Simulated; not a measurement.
# LiNbO2: Se on a O site, part 2 of 3

What does Se on a O site do to the electrons of LiNbO2 (P6_3/mmc host)? The defect is relaxed in a supercell and its densities are compared with the perfect crystal's.

DFT PBE, scalar-relativistic, plane waves, PAW. Earlier steps stand in the parts before.

## (3) Relaxing the defect cell

Atoms within 3.2 Å of the site are nudged at random by about 0.03 Å, and the nearest get small starting moments, so that symmetry and spin can break.

input.yaml

```yaml
crystal:
  lattice:
    - [5.842, 0.0, 0.0]
    - [-2.921, 5.05932, 0.0]
    - [0.0, 0.0, 10.459]
  atoms:
    - { symbol: Li, position: [-0.0011737286, 0.0020582649, -0.0002959414], spin: 0.5 }
    - { symbol: Li, position: [-0.0050577339, 0.4943547341, 0.0033971204], spin: 0.5 }
    - { symbol: Li, position: [0.5, 0.0, 0.0] }
    - { symbol: Li, position: [0.5002667985, 0.4950991681, 0.00040755], spin: 0.5 }
    - { symbol: Li, position: [0.0, 0.0, 0.5] }
    - { symbol: Li, position: [0.0, 0.5, 0.5] }
    - { symbol: Li, position: [0.5, 0.0, 0.5] }
    - { symbol: Li, position: [0.5, 0.5, 0.5] }
    - { symbol: Nb, position: [0.166667, 0.333333, 0.75] }
    - { symbol: Nb, position: [0.166667, 0.833333, 0.75] }
    - { symbol: Nb, position: [0.666667, 0.333333, 0.75] }
    - { symbol: Nb, position: [0.666667, 0.833333, 0.75] }
    - { symbol: Nb, position: [0.3291785283, 0.1597517325, 0.2507451078], spin: 0.5 }
    - { symbol: Nb, position: [0.3392323327, 0.670774339, 0.2540461708], spin: 0.5 }
    - { symbol: Nb, position: [0.8417945736, 0.1781385699, 0.2529051585], spin: 0.5 }
    - { symbol: Nb, position: [0.833333, 0.666667, 0.25] }
    - { symbol: Se, position: [0.16476167, 0.328786402, 0.1233676664], spin: 0.5 }
    - { symbol: O, position: [0.1612619308, 0.8347813421, 0.1254569961] }
    - { symbol: O, position: [0.6728606606, 0.3285570656, 0.1270538165] }
    - { symbol: O, position: [0.6782652936, 0.8475066645, 0.1280783119] }
    - { symbol: O, position: [0.333333, 0.166667, 0.6285] }
    - { symbol: O, position: [0.333333, 0.666667, 0.6285] }
    - { symbol: O, position: [0.833333, 0.166667, 0.6285] }
    - { symbol: O, position: [0.833333, 0.666667, 0.6285] }
    - { symbol: O, position: [0.1655799036, 0.328649461, 0.3707467877] }
    - { symbol: O, position: [0.166667, 0.833333, 0.3715] }
    - { symbol: O, position: [0.666667, 0.333333, 0.3715] }
    - { symbol: O, position: [0.666667, 0.833333, 0.3715] }
    - { symbol: O, position: [0.3248392306, 0.1637940312, 0.8666026594] }
    - { symbol: O, position: [0.3264544982, 0.6644780002, 0.873673212] }
    - { symbol: O, position: [0.8356563664, 0.1729645405, 0.872140885] }
    - { symbol: O, position: [0.833333, 0.666667, 0.8715] }
magnetization:
  spin_polarized: true
basis:
  ecutwfc: 420
  fft_grid_basis: typed
kpoints:
  mp_grid: { grid: [3, 3, 1] }
hamiltonian:
  xc: pbe
  pseudopotentials: { kind: paw }
scf:
  occupations: { method: gaussian, width: 0.05 }
output:
  forces: true
  stress: false
  eigenvalues: false
  bader: false
  write_density: false
  volumetric_format: npy
  populations: true
relax:
  adjacent_minimum: "off"
  max_steps: 30
  f_tol: 0.05
```

On the command line:

```bash
dft run input.yaml --threads 4 --pin off --max-ram 10240MiB --backend cpu --events-out ev --progress --plain --runs-dir out
```

What it wrote:

```text
settings of this run that can trade accuracy for cost: output.eigenvalues: false. Do not mix this run's numbers with those of runs without the same settings; the input reference describes each key
Warning: RAYON_NUM_THREADS=4 ignored (pool sized by the plan → 4); use --threads N
Engine: dft, x86_64-unknown-linux-gnu
Pseudopotentials: kind: paw
Pseudopotential: Li, paw, valence charge 3, recommended cutoff 420 eV (normal), Li.paw
Pseudopotential: Nb, paw, valence charge 13, recommended cutoff 420 eV (normal), Nb.paw
Pseudopotential: Se, paw, valence charge 16, recommended cutoff 420 eV (normal), Se.paw
Pseudopotential: O, paw, valence charge 6, recommended cutoff 420 eV (normal), O.paw
Functional definition: PBE
  parameter kappa = 0.804
  parameter beta = 0.06672455060314922
  exchange = pbe_x(kappa = kappa, mu = beta*pi^2/3)
  correlation = pbe_c(beta = beta)
Crystal: 32 atoms, lattice volume = 309.132 Å³
Basis set: ecut = 420 eV, 6035 PW (Γ), exchange–correlation on 80×80×144 points (8 copies of the dense FFT grid, shifted against one another)
Bands: 151, of which v1, the nominal top of the filled ones, is band 117 counted from 1 (116 counted from 0)
Symmetry: 1 space group operations
Space group: P1 (ITA 1), of the structure as read, at distance tolerance 6.8e-5 Å
Magnetic group: BNS 1.1 (UNI 1), of the structure as read, at distance tolerance 6.8e-5 Å
k-points: 5 of 9 (time reversal used)
Non-local potential: Li, projectors of the file, l = 0: 3, l = 1: 2, l = 2: 1
Non-local potential: Nb, projectors of the file, l = 0: 3, l = 1: 2, l = 2: 2, l = 3: 1
Non-local potential: Se, projectors of the file, l = 0: 2, l = 1: 2, l = 2: 3, l = 3: 1
Non-local potential: O, projectors of the file, l = 0: 2, l = 1: 2, l = 2: 1
PAW form: soft (Blöchl's): semilocal exchange-correlation on the pseudo side does not see the compensation charge
PAW one-centre angular grid: Li, 110 points (default); XC on 64 Gauss nodes
PAW one-centre angular grid: Nb, 590 points (default); XC on 64 Gauss nodes
PAW one-centre angular grid: Se, 590 points (default); XC on 64 Gauss nodes
PAW one-centre angular grid: O, 110 points (default); XC on 64 Gauss nodes
Initial density: superposition of atomic densities (chi_scale 0.1, normalization cell, long waves kept (reshape's long-wave potential 0.85 eV rms))
Starting moments: Σ|m| = 3.5 μB on 7 of 32 sites
Initial wavefunctions: pseudopotential atomic-orbital guess
Functional: x = pbe(κ = 0.804, μ = 0.2195149727645171), c = pbe(β = 0.06672455060314922)
SCF iter   1: F=—  HF=-52063.323814 eV  |F-HF|=—  |Δ(HF+E_count)|=         —  Δρ=3.35e-2 (↑3.00e-2 ↓3.35e-2)  dr2=2.34e1  dr2_m=1.92e-1  M=0.223 μB ∫|m|=0.951 μB  β_m=0.30  ethr=3.10e-3  ⟨swp⟩=5.0  Hψ=5485  notcnv=0  defer=28
Mixer restart at iter 1: flushing history
preconditioner: auto → Resta (q_TF=auto, 2.605 Å⁻¹)  ε∞=5.8  [insulator: Δε(μ)=0.209 eV  Ē_g=11.564 eV  σ=0.050 eV  W_gap=1.00  n_scr=98 (ndim 8)  ℏωp=25.3 eV  f_vac=0.000  D(μ)=0.08/eV (n_scr^D=0)  ε∞_Penn≈5.8]
spin=Collinear: Resta preconditioning applied to the charge; magnetization (m = ρ↑ − ρ↓) channel mixes plain (no charge-response kernel on spin).
SCF iter   2: F=—  HF=-52064.229360 eV  |F-HF|=—  |Δ(HF+E_count)|=   9.06e-1  Δρ=2.34e-2 (↑2.07e-2 ↓2.34e-2)  dr2=1.08e1  dr2_m=1.02e-1  M=0.222 μB ∫|m|=0.740 μB  β_m=0.59  ethr=3.10e-3  ⟨swp⟩=2.0  Hψ=1905  notcnv=0  defer=216
SCF iter   3: F=—  HF=-52065.895884 eV  |F-HF|=—  |Δ(HF+E_count)|=    1.67e0  Δρ=8.11e-3 (↑8.08e-3 ↓8.11e-3)  dr2=1.15e0  dr2_m=8.77e-3  M=0.000 μB ∫|m|=0.257 μB  β_m=0.59  ethr=3.10e-3  ⟨swp⟩=3.0  Hψ=2345  notcnv=0  defer=272
SCF iter   4: F=—  HF=-52065.793866 eV  |F-HF|=—  |Δ(HF+E_count)|=   1.02e-1  Δρ=3.20e-3 (↑3.20e-3 ↓2.88e-3)  dr2=1.45e-1  dr2_m=2.10e-3  M=0.000 μB ∫|m|=0.132 μB  β_m=0.71  ethr=4.92e-4  ⟨swp⟩=2.3  Hψ=1963  notcnv=0  defer=286
SCF iter   5: F=—  HF=-52065.804229 eV  |F-HF|=—  |Δ(HF+E_count)|=         —  Δρ=1.33e-3 (↑1.33e-3 ↓1.02e-3)  dr2=1.90e-2  dr2_m=4.61e-4  M=0.000 μB ∫|m|=0.037 μB  β_m=0.71  ethr=6.20e-5  ⟨swp⟩=2.0  Hψ=2134  notcnv=0  defer=286
SCF iter   6: F=—  HF=-52065.808222 eV  |F-HF|=—  |Δ(HF+E_count)|=   3.99e-3  Δρ=5.16e-4 (↑4.17e-4 ↓5.16e-4)  dr2=5.30e-3  dr2_m=6.83e-5  M=0.000 μB ∫|m|=0.016 μB  β_m=0.85  ethr=8.13e-6  ⟨swp⟩=2.0  Hψ=2587  notcnv=0  defer=286
SCF iter   7: F=—  HF=-52065.809360 eV  |F-HF|=—  |Δ(HF+E_count)|=   1.14e-3  Δρ=3.82e-4 (↑3.82e-4 ↓3.31e-4)  dr2=1.80e-3  dr2_m=8.63e-6  M=0.000 μB ∫|m|=0.006 μB  β_m=0.77  ethr=2.27e-6  ⟨swp⟩=2.0  Hψ=2596  notcnv=0  defer=286
SCF iter   8: F=—  HF=-52065.809058 eV  |F-HF|=—  |Δ(HF+E_count)|=   3.02e-4  Δρ=1.24e-4 (↑1.24e-4 ↓1.16e-4)  dr2=3.30e-4  dr2_m=3.21e-7  M=0.000 μB ∫|m|=0.001 μB  β_m=0.72  ethr=7.68e-7  ⟨swp⟩=2.0  Hψ=2588  notcnv=0  defer=286
SCF iter   9: F=—  HF=-52065.809014 eV  |F-HF|=—  |Δ(HF+E_count)|=   4.36e-5  Δρ=4.65e-5 (↑4.08e-5 ↓4.65e-5)  dr2=4.23e-5  dr2_m=2.94e-7  M=0.000 μB ∫|m|=0.001 μB  β_m=0.86  ethr=1.41e-7  ⟨swp⟩=2.0  Hψ=2371  notcnv=0  defer=286
SCF iter  10: F=-52065.809014 eV  HF=-52065.809019 eV  |F-HF|=5.53e-6  |Δ(HF+E_count)|=   4.84e-6  Δρ=2.02e-5 (↑2.02e-5 ↓1.91e-5)  dr2=7.59e-6  dr2_m=1.98e-8  M=0.000 μB ∫|m|=0.000 μB  ethr=1.81e-8  ⟨swp⟩=2.0  Hψ=4327  notcnv=0
WARN: the starting moments were not kept: the SCF closed with an absolute magnetisation of 2.8e-4 μB, where they sum to 3.5 μB in size (7 sites). That is at most 0.1 of that sum. Measured as dr2_m measures the in/out step, that magnetisation stands 4.2e-9 eV from none, at or under the dr2_threshold of 6.3e-5 eV: it is no larger than a step whose dr2_m would equal this threshold. The system may hold no moment; this SCF shows only that its start led to no more than that. To try another start: raise the starting moments (crystal.atoms[].spin, magnetization.per_species, magnetization.initial_magnetization, or on a non-collinear deck that types none of these the spinor_matrix: blocks that start its atoms; where the total moment is fixed, keep their sum and leave initial_magnetization as it is; typed ones take the place of any that the run laid by itself, positive ones on a crystal's lanthanoids without a Hubbard term where scf.initial_density.shell_occupations: [] is typed) or, if the notice of its spin-set hold's release reads "site moments contracting" or "site moments show no strong build", lengthen the hold (scf.mixing.spin_hold: { on: { confirm: 4 } }). Each may lead to a state that holds a moment. A second SCF, from the converged charge density, with the starting moments and any scf.initial_density.shell_occupations laid on it anew, would have followed, and was not run: the deck does not ask for one (magnetization.retry_lost_moments is false, the default). To let it run, set magnetization.retry_lost_moments: true and run the deck again, where that key's refused combinations let it; where memory then withholds it, that run's warning says so.
SCF 1 converged in 10 iterations: F = -52065.809014 eV  dr2 = 7.59e-6
relax step   1: F+E_penalty+E_count = -52065.80901351 eV  Δ(F+E_penalty+E_count) = +0.000e0 eV  max|allowed force component| = 1.228e1 eV/Å  Δτ_max = 0.0000 Å  (10 SCF iters, dr2 threshold 6.25e-5 eV, accepted)
[... from here on, the SCF cycles and remarks between the steps are left out ...]
relax step   2: F+E_penalty+E_count = -52069.33651269 eV  Δ(F+E_penalty+E_count) = -3.527e0 eV  max|allowed force component| = 1.999e0 eV/Å  Δτ_max = 0.1994 Å  (8 SCF iters, dr2 threshold 1.00e-4 eV, accepted)
relax step   3: F+E_penalty+E_count = -52070.23352567 eV  Δ(F+E_penalty+E_count) = -8.970e-1 eV  max|allowed force component| = 4.271e-1 eV/Å  Δτ_max = 0.2000 Å  (8 SCF iters, dr2 threshold 1.00e-4 eV, accepted)
relax step   4: F+E_penalty+E_count = -52070.29153120 eV  Δ(F+E_penalty+E_count) = -5.801e-2 eV  max|allowed force component| = 1.950e-1 eV/Å  Δτ_max = 0.1304 Å  (8 SCF iters, dr2 threshold 1.14e-5 eV, accepted)
relax step   5: F+E_penalty+E_count = -52070.33517653 eV  Δ(F+E_penalty+E_count) = -4.365e-2 eV  max|allowed force component| = 2.569e-1 eV/Å  Δτ_max = 0.1965 Å  (11 SCF iters, accepted)
relax step   6: F+E_penalty+E_count = -52070.35550089 eV  Δ(F+E_penalty+E_count) = -2.032e-2 eV  max|allowed force component| = 1.303e-1 eV/Å  Δτ_max = 0.0272 Å  (7 SCF iters, dr2 threshold 1.38e-5 eV, accepted)
relax step   7: F+E_penalty+E_count = -52070.36430103 eV  Δ(F+E_penalty+E_count) = -8.800e-3 eV  max|allowed force component| = 5.771e-2 eV/Å  Δτ_max = 0.0534 Å  (7 SCF iters, dr2 threshold 4.36e-6 eV, accepted)
relax step   8: F+E_penalty+E_count = -52070.36506943 eV  Δ(F+E_penalty+E_count) = -7.684e-4 eV  max|allowed force component| = 6.397e-3 eV/Å  Δτ_max = 0.0226 Å  (8 SCF iters, accepted)
SCF converged after 8 iterations
Magnetization: 0.0000 μB (117.0000 up, 117.0000 down)
Absolute magnetization: 0.0000 μB (∫|ρ↑−ρ↓|, with the PAW one-centre terms)
Spin contamination: 0.0000 ħ² per cell (⟨S²⟩ above its minimum at these occupations)
Per-site moments (μB) at R_I (Å): [(1.2658232772539642e-8, 0.779074067706418), (7.52280156084126e-9, 0.7790915327870453), (-5.493215923572809e-9, 0.874421450395038), (1.491947887979924e-8, 0.7790511854122011), (5.071372956005815e-10, 0.8486529628129582), (2.5690894121827903e-10, 0.8486489017584145), (3.072588454986161e-10, 0.8639414329742553), (4.667816472448768e-10, 0.8486036132837853), (1.7304945746944957e-8, 0.8853284486773243), (-5.995957500400847e-9, 0.8692295093620017), (1.1544087268340435e-8, 0.8692333225982998), (-6.645204684199531e-9, 0.8691655732022939), (7.71920318223017e-9, 0.8793630919563322), (-3.805281997343429e-8, 0.8793758585276267), (-4.0208540056642984e-8, 0.8794078437518437), (1.3127748349510028e-8, 0.8817945290728334), (3.296002392613452e-8, 0.9338192516796566), (1.994124636962274e-8, 0.8085558298067246), (-2.3773652222909277e-8, 0.8083116592675115), (-6.433264418202756e-9, 0.8087518057307792), (-1.050777410510643e-9, 0.8608994557898336), (4.062666954731071e-9, 0.8608355708906212), (3.710052106413125e-12, 0.8609279974453038), (-4.115308322322015e-9, 0.8671741729886172), (9.743486862298889e-9, 0.8560738087148347), (-1.098238634052878e-8, 0.8486489017584145), (-4.435965894298142e-9, 0.8486036132837853), (-2.9831460614245144e-9, 0.8486529628129582), (3.817262954010331e-10, 0.8307482749298741), (1.993830886255719e-8, 0.8306921104952579), (-1.9600680232287717e-8, 0.8300906946119783), (-7.047711682141155e-8, 0.7790511854122011)]
Free energy (F): -52070.365069 eV
Harris-Foulkes:  -52070.365069 eV  (|F-HF|=4.69e-8)
Internal energy: -52070.365069 eV  (E = F + TS)
E sigma→0 (E₀):  -52070.365069 eV
Fermi energy:    14.812275 eV
--- Per-component energies (eV) ---
  E_band       = -1520.829037
  E_kinetic    = 6135.839119
  E_local      = -14388.464275  (includes V_loc(G=0)·N_el)
  E_nonlocal   = 801.237754
  E_hartree    = 5280.911355
  E_xc         = -2728.631234
  E_vxc        = -3362.156878  (∫ρ·V_xc dr)
  E_paw        = -29032.514575  (= ΣΔE_a)
  E_vpaw       = -1269.144956  (= ΣTr[D̂ρ^β])
  E_aug_tail   = 0.036774  (compensation charges beyond the density's cutoff)
  E_ewald      = -18138.779989
  E_smearing   = -0.000000  (= −TS)
  E_closure    = 0.000000  (closes the sum)
  Σ components = -52070.365069   (vs F -52070.365069, Δ=0.00e0)
--- Forces (eV/Å), atoms counted from 1 ---
  atom   1  Li     0.00189633    -0.00147565    -0.00106679
  atom   2  Li    -0.00204382     0.00050890    -0.00086963
  atom   3  Li     0.00029675     0.00079557    -0.00003043
  atom   4  Li     0.00036854     0.00266002    -0.00106800
  atom   5  Li    -0.00008118     0.00024834    -0.00009000
  atom   6  Li     0.00032229    -0.00022568    -0.00016141
  atom   7  Li     0.00001684    -0.00007334     0.00023664
  atom   8  Li    -0.00028020    -0.00019571    -0.00016344
  atom   9  Nb     0.00000853    -0.00009012     0.00263988
  atom  10  Nb     0.00156982     0.00175462     0.00140902
  atom  11  Nb     0.00090695    -0.00233041     0.00163981
  atom  12  Nb    -0.00200534     0.00040634     0.00104443
  atom  13  Nb     0.00079657    -0.00070778     0.00027785
  atom  14  Nb    -0.00006989     0.00083768     0.00005611
  atom  15  Nb    -0.00088067    -0.00015422     0.00010673
  atom  16  Nb     0.00007905     0.00005583     0.00035109
  atom  17  Se     0.00047847    -0.00065561     0.00639298
  atom  18  O     -0.00035699    -0.00103403    -0.00071134
  atom  19  O     -0.00037233     0.00010711    -0.00035887
  atom  20  O      0.00076770     0.00013718    -0.00052359
  atom  21  O      0.00023360    -0.00026211    -0.00149017
  atom  22  O     -0.00006233     0.00013541    -0.00132994
  atom  23  O     -0.00016644    -0.00020459    -0.00127985
  atom  24  O     -0.00002328    -0.00008412    -0.00097618
  atom  25  O     -0.00002722     0.00001858     0.00120470
  atom  26  O      0.00062283     0.00059586     0.00074112
  atom  27  O      0.00009643    -0.00069085     0.00097345
  atom  28  O     -0.00086444     0.00019029     0.00081892
  atom  29  O      0.00033171     0.00002917    -0.00258183
  atom  30  O     -0.00088206     0.00018656    -0.00198893
  atom  31  O     -0.00054330    -0.00027302    -0.00220732
  atom  32  O     -0.00013317    -0.00021097    -0.00113630
  max |Σ_I F_I| component: 1.41e-4 eV/Å
--- Relaxed structure (8 steps of the walk, 8 accepted, 0 SCFs on fresh bases) ---
  F+E_penalty+E_count = -52070.36506943 eV   max|allowed force component| = 6.397e-3 eV/Å
  atoms:
    - { symbol: Li, position: [0.03229797279794846, -0.055693327079520766, -0.010612310442596574] }
    - { symbol: Li, position: [-0.0883773420496668, 0.4674389096619749, -0.010670324955477263] }
    - { symbol: Li, position: [0.4998001778989477, -0.00018401925665198572, 0.00818307157950709] }
    - { symbol: Li, position: [0.5558091066327522, 0.5880876372480931, -0.01063004462094951] }
    - { symbol: Li, position: [0.0003278509246185563, 0.0004926860234778692, 0.5009243910660347] }
    - { symbol: Li, position: [0.0001153639258844319, 0.4998460036750277, 0.5009260825340398] }
    - { symbol: Li, position: [0.5000388316718001, 0.00012744283074953957, 0.5016953539850854] }
    - { symbol: Li, position: [0.4996769364987333, 0.5000486630142057, 0.5009251983071531] }
    - { symbol: Nb, position: [0.16671889321836686, 0.3334344315276326, 0.7473232371440816] }
    - { symbol: Nb, position: [0.16879329061063256, 0.8331801255528873, 0.7440584412891733] }
    - { symbol: Nb, position: [0.6643842386818192, 0.33135445168862027, 0.7440480048903518] }
    - { symbol: Nb, position: [0.6669719264738251, 0.8357584165417059, 0.7440510854750448] }
    - { symbol: Nb, position: [0.3363577328285968, 0.16336113654543, 0.2612826090012024] }
    - { symbol: Nb, position: [0.33681067447065877, 0.6732636262679876, 0.2612885352709251] }
    - { symbol: Nb, position: [0.8268941719669362, 0.1637926675308199, 0.26128046662264015] }
    - { symbol: Nb, position: [0.8333600886424657, 0.6668029549228197, 0.2575710959916032] }
    - { symbol: Se, position: [0.16667789590832152, 0.33349929777229614, 0.09082253756012532] }
    - { symbol: O, position: [0.17019555834901842, 0.8345915678895603, 0.13331280105345242] }
    - { symbol: O, position: [0.6642787041971153, 0.3299809418661779, 0.13329844646777866] }
    - { symbol: O, position: [0.6655937077740258, 0.8358449163362274, 0.13329592026525394] }
    - { symbol: O, position: [0.3320258397571934, 0.16678903274945556, 0.6195535170678512] }
    - { symbol: O, position: [0.33336328633207224, 0.6653981400124792, 0.6195521828254191] }
    - { symbol: O, position: [0.834757497245045, 0.16812218199959486, 0.6195493763995098] }
    - { symbol: O, position: [0.8333878594866495, 0.6667705138695117, 0.6207228040248656] }
    - { symbol: O, position: [0.16668779145386126, 0.3334685266086041, 0.3850248627313736] }
    - { symbol: O, position: [0.1612257199705372, 0.8305633126684727, 0.3864963463300281] }
    - { symbol: O, position: [0.6692470648560135, 0.3389331270066224, 0.38649187806851215] }
    - { symbol: O, position: [0.6696079464174816, 0.8309128704389155, 0.3864944771255606] }
    - { symbol: O, position: [0.33523804191612094, 0.15897129548937597, 0.8695655678837994] }
    - { symbol: O, position: [0.34121329364946384, 0.6764255217411541, 0.8695541975323454] }
    - { symbol: O, position: [0.8237231203642265, 0.16489141586616826, 0.8695498960967273] }
    - { symbol: O, position: [0.8333840815285354, 0.6667528465901252, 0.8733957965295778] }
--- Löwdin populations: 32 sites ---
  site symbol       q [e]    m [muB]
     0     Li      2.2717     0.0000
     1     Li      2.2717     0.0000
     2     Li      2.2592    -0.0000
     3     Li      2.2717     0.0000
     4     Li      2.2617     0.0000
     5     Li      2.2617    -0.0000
     6     Li      2.2584     0.0000
     7     Li      2.2617     0.0000
     8     Nb     12.1349     0.0000
     9     Nb     12.1341    -0.0000
    10     Nb     12.1342     0.0000
    11     Nb     12.1341    -0.0000
    12     Nb     12.2663    -0.0000
    13     Nb     12.2664    -0.0000
    14     Nb     12.2664    -0.0000
    15     Nb     12.1384     0.0000
    16     Se     16.2327     0.0000
    17      O      6.7256     0.0000
    18      O      6.7257    -0.0000
    19      O      6.7257     0.0000
    20      O      6.7184    -0.0000
    21      O      6.7185     0.0000
    22      O      6.7185     0.0000
    23      O      6.7212    -0.0000
    24      O      6.7385     0.0000
    25      O      6.7333    -0.0000
    26      O      6.7333    -0.0000
    27      O      6.7332    -0.0000
    28      O      6.7074    -0.0000
    29      O      6.7074     0.0000
    30      O      6.7074    -0.0000
    31      O      6.8145    -0.0000
  spilling = 0.005326 (of n_electrons = 234.000000)
settings of this run that can trade accuracy for cost: output.eigenvalues: false. Do not mix this run's numbers with those of runs without the same settings; the input reference describes each key
```

Run time: 54 s. Hardware: 4 threads of Intel Xeon 6975P-C (Granite Rapids), shared host; peak memory 1.5 GiB.

```tsv
step	energy from step 1 (eV)	largest force component (eV/Å)
1	0.000	12.279
2	-3.527	1.999
3	-4.425	0.427
4	-4.483	0.195
5	-4.526	0.257
6	-4.546	0.130
7	-4.555	0.058
8	-4.556	0.006
```

(Part 2 of 3 ends here.)
